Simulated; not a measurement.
# Si15W8C: the cost of one run

Computed with an electronic-structure code (DFT PBE, scalar-relativistic, plane waves, PAW, unless a step's input says otherwise).

**1. The starting structure**

Symmetry: P4mm, No. 99, tetragonal system. Conventional cell: a = 6.424 Å, b = 6.424 Å, c = 26.572 Å, α = 90.00°, β = 90.00°, γ = 90.00°. Si (site symmetry m) has 4 W at 2.62 Å and 1 Si at 2.63 Å as nearest neighbours. Around W (site symmetry 4mm) lie 9 Si at 2.62 Å. Around W (site symmetry 2mm) lie 9 Si at 2.62 Å. Si (site symmetry m) has 5 Si at 2.62 to 2.63 Å and 5 W at 2.62 Å as nearest neighbours. Around Si (site symmetry 4mm) lie 5 Si at 2.62 to 2.63 Å and 5 W at 2.62 Å. Si (site symmetry 2mm) is surrounded by 5 Si at 2.62 to 2.63 Å and 5 W at 2.62 Å. Si (site symmetry 4mm) has 4 Si at 2.62 Å and 5 W at 2.62 Å and 1 C at 2.63 Å as nearest neighbours. Only part of the 12 independent sites is listed.

As a file:

```cif
data_structure
_symmetry_space_group_name_H-M 'P 1'
_symmetry_Int_Tables_number 1
_cell_length_a 6.4240
_cell_length_b 6.4240
_cell_length_c 26.5719
_cell_angle_alpha 90.000
_cell_angle_beta 90.000
_cell_angle_gamma 90.000
_cell_volume 1096.56
loop_
_atom_site_label
_atom_site_type_symbol
_atom_site_fract_x
_atom_site_fract_y
_atom_site_fract_z
_atom_site_occupancy
Si1 Si 0.00000 0.00000 0.37634 1
Si2 Si 0.00000 0.50000 0.37634 1
Si3 Si 0.50000 0.00000 0.37634 1
Si4 Si 0.50000 0.50000 0.37634 1
W1 W 0.25000 0.25000 0.42586 1
W2 W 0.25000 0.75000 0.42586 1
W3 W 0.75000 0.25000 0.42586 1
W4 W 0.75000 0.75000 0.42586 1
Si5 Si 0.00000 0.00000 0.47539 1
Si6 Si 0.00000 0.50000 0.47539 1
Si7 Si 0.50000 0.00000 0.47539 1
Si8 Si 0.50000 0.50000 0.47539 1
Si9 Si 0.25000 0.25000 0.52461 1
Si10 Si 0.25000 0.75000 0.52461 1
Si11 Si 0.75000 0.25000 0.52461 1
Si12 Si 0.75000 0.75000 0.52461 1
W5 W 0.00000 0.00000 0.57414 1
W6 W 0.00000 0.50000 0.57414 1
W7 W 0.50000 0.00000 0.57414 1
W8 W 0.50000 0.50000 0.57414 1
Si13 Si 0.25000 0.25000 0.62366 1
Si14 Si 0.25000 0.75000 0.62366 1
Si15 Si 0.75000 0.25000 0.62366 1
C1 C 0.75000 0.75000 0.62366 1
```

Slab cut from the bulk at the bulk's listed lattice constants, lower half held.

**2. Relaxing the atoms**

Input file input.yaml:

```yaml
crystal:
  lattice:
    - [6.424, 0.0, 0.0]
    - [0.0, 6.424, 0.0]
    - [0.0, 0.0, 26.5719202129]
  atoms:
    - { symbol: Si, position: [0.0, 0.0, 0.3763371228] }
    - { symbol: Si, position: [0.0, 0.5, 0.3763371228] }
    - { symbol: Si, position: [0.5, 0.0, 0.3763371228] }
    - { symbol: Si, position: [0.5, 0.5, 0.3763371228] }
    - { symbol: W, position: [0.25, 0.25, 0.4258615823] }
    - { symbol: W, position: [0.25, 0.75, 0.4258615823] }
    - { symbol: W, position: [0.75, 0.25, 0.4258615823] }
    - { symbol: W, position: [0.75, 0.75, 0.4258615823] }
    - { symbol: Si, position: [0.0, 0.0, 0.4753860511] }
    - { symbol: Si, position: [0.0, 0.5, 0.4753860511] }
    - { symbol: Si, position: [0.5, 0.0, 0.4753860511] }
    - { symbol: Si, position: [0.5, 0.5, 0.4753860511] }
    - { symbol: Si, position: [0.25, 0.25, 0.5246139489] }
    - { symbol: Si, position: [0.25, 0.75, 0.5246139489] }
    - { symbol: Si, position: [0.75, 0.25, 0.5246139489] }
    - { symbol: Si, position: [0.75, 0.75, 0.5246139489] }
    - { symbol: W, position: [0.0, 0.0, 0.5741384177] }
    - { symbol: W, position: [0.0, 0.5, 0.5741384177] }
    - { symbol: W, position: [0.5, 0.0, 0.5741384177] }
    - { symbol: W, position: [0.5, 0.5, 0.5741384177] }
    - { symbol: Si, position: [0.25, 0.25, 0.6236628772] }
    - { symbol: Si, position: [0.25, 0.75, 0.6236628772] }
    - { symbol: Si, position: [0.75, 0.25, 0.6236628772] }
    - { symbol: C, position: [0.75, 0.75, 0.6236628772] }
basis:
  ecutwfc: 420.0
  fft_grid_basis: typed
kpoints:
  mp_grid: { grid: [4, 4, 1] }
hamiltonian:
  xc: pbe
  pseudopotentials: { kind: paw }
scf:
  occupations: { method: gaussian, width: 0.1 }
output:
  forces: true
  eigenvalues: true
efield:
  axis: 3
  dipole_correction: true
  ramp_width: 0.04
relax:
  adjacent_minimum: "off"
  f_tol: 0.04
  max_steps: 40
  constraints: [{ sites: [0, 1, 2, 3, 4, 5, 6, 7, 8, 9, 10, 11] }]
```

Started as:

```bash
dft run input.yaml --threads 4 --pin off --max-ram 8847MiB --backend cpu --events-out ev --progress --plain --runs-dir out
```

Q: Estimate wall time and peak memory on 4 threads of Arm Neoverse V2, shared host.

About 3 min, with a peak of 2.4 GiB.
